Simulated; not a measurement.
# InP: the cost of one run

Computed with an electronic-structure code (DFT PBEsol, scalar-relativistic, plane waves, PAW, unless a step's input says otherwise).

3 further runs of the same task are left out: 3 that didn't finish.

## 1. Starting point

It takes space group P6_3mc (No. 186, hexagonal). The conventional cell has a = 4.168 Å, b = 4.168 Å, c = 6.840 Å, α = 90.00°, β = 90.00°, γ = 120.00°. In (site symmetry 3m) is surrounded by 4 P at 2.55 to 2.56 Å. P (site symmetry 3m) is surrounded by 4 In at 2.55 to 2.56 Å.

Coordinates:

```cif
data_structure
_symmetry_space_group_name_H-M 'P 1'
_symmetry_Int_Tables_number 1
_cell_length_a 4.1681
_cell_length_b 4.1681
_cell_length_c 6.8400
_cell_angle_alpha 90.000
_cell_angle_beta 90.000
_cell_angle_gamma 120.000
_cell_volume 102.91
loop_
_atom_site_label
_atom_site_type_symbol
_atom_site_fract_x
_atom_site_fract_y
_atom_site_fract_z
_atom_site_occupancy
In1 In 0.66667 0.33333 0.50020 1
In2 In 0.33333 0.66667 0.00020 1
P1 P 0.66667 0.33333 0.87480 1
P2 P 0.33333 0.66667 0.37480 1
```

Source of the structure: the Materials Project (structure only).

## 2. Probe: one point at the start

File input.yaml:

```yaml
crystal:
  lattice:
    - [4.1681106533, 0.0, 0.0]
    - [-2.0840553266, 3.6096897115, 0.0]
    - [0.0, 0.0, 6.83999007]
  atoms:
    - { symbol: In, position: [0.66666667, 0.33333333, 0.50019625] }
    - { symbol: In, position: [0.33333333, 0.66666667, 0.00019625] }
    - { symbol: P, position: [0.66666667, 0.33333333, 0.87480475] }
    - { symbol: P, position: [0.33333333, 0.66666667, 0.37480475] }
basis:
  ecutwfc: 420
kpoints:
  mp_grid: { grid: [6, 6, 4] }
hamiltonian:
  xc: pbesol
scf:
  occupations: { method: gaussian, width: 0.1 }
output:
  forces: true
  stress: true
  eigenvalues: true
```

On the command line:

```bash
$ dft run input.yaml --threads 1 --pin off --max-ram 2560MiB --backend cpu --events-out ev --progress --plain --runs-dir out
```

What time and memory should one allow on 1 thread of AMD EPYC (Zen 3), shared host?

About 8.7 s, with a peak of 0.35 GiB.
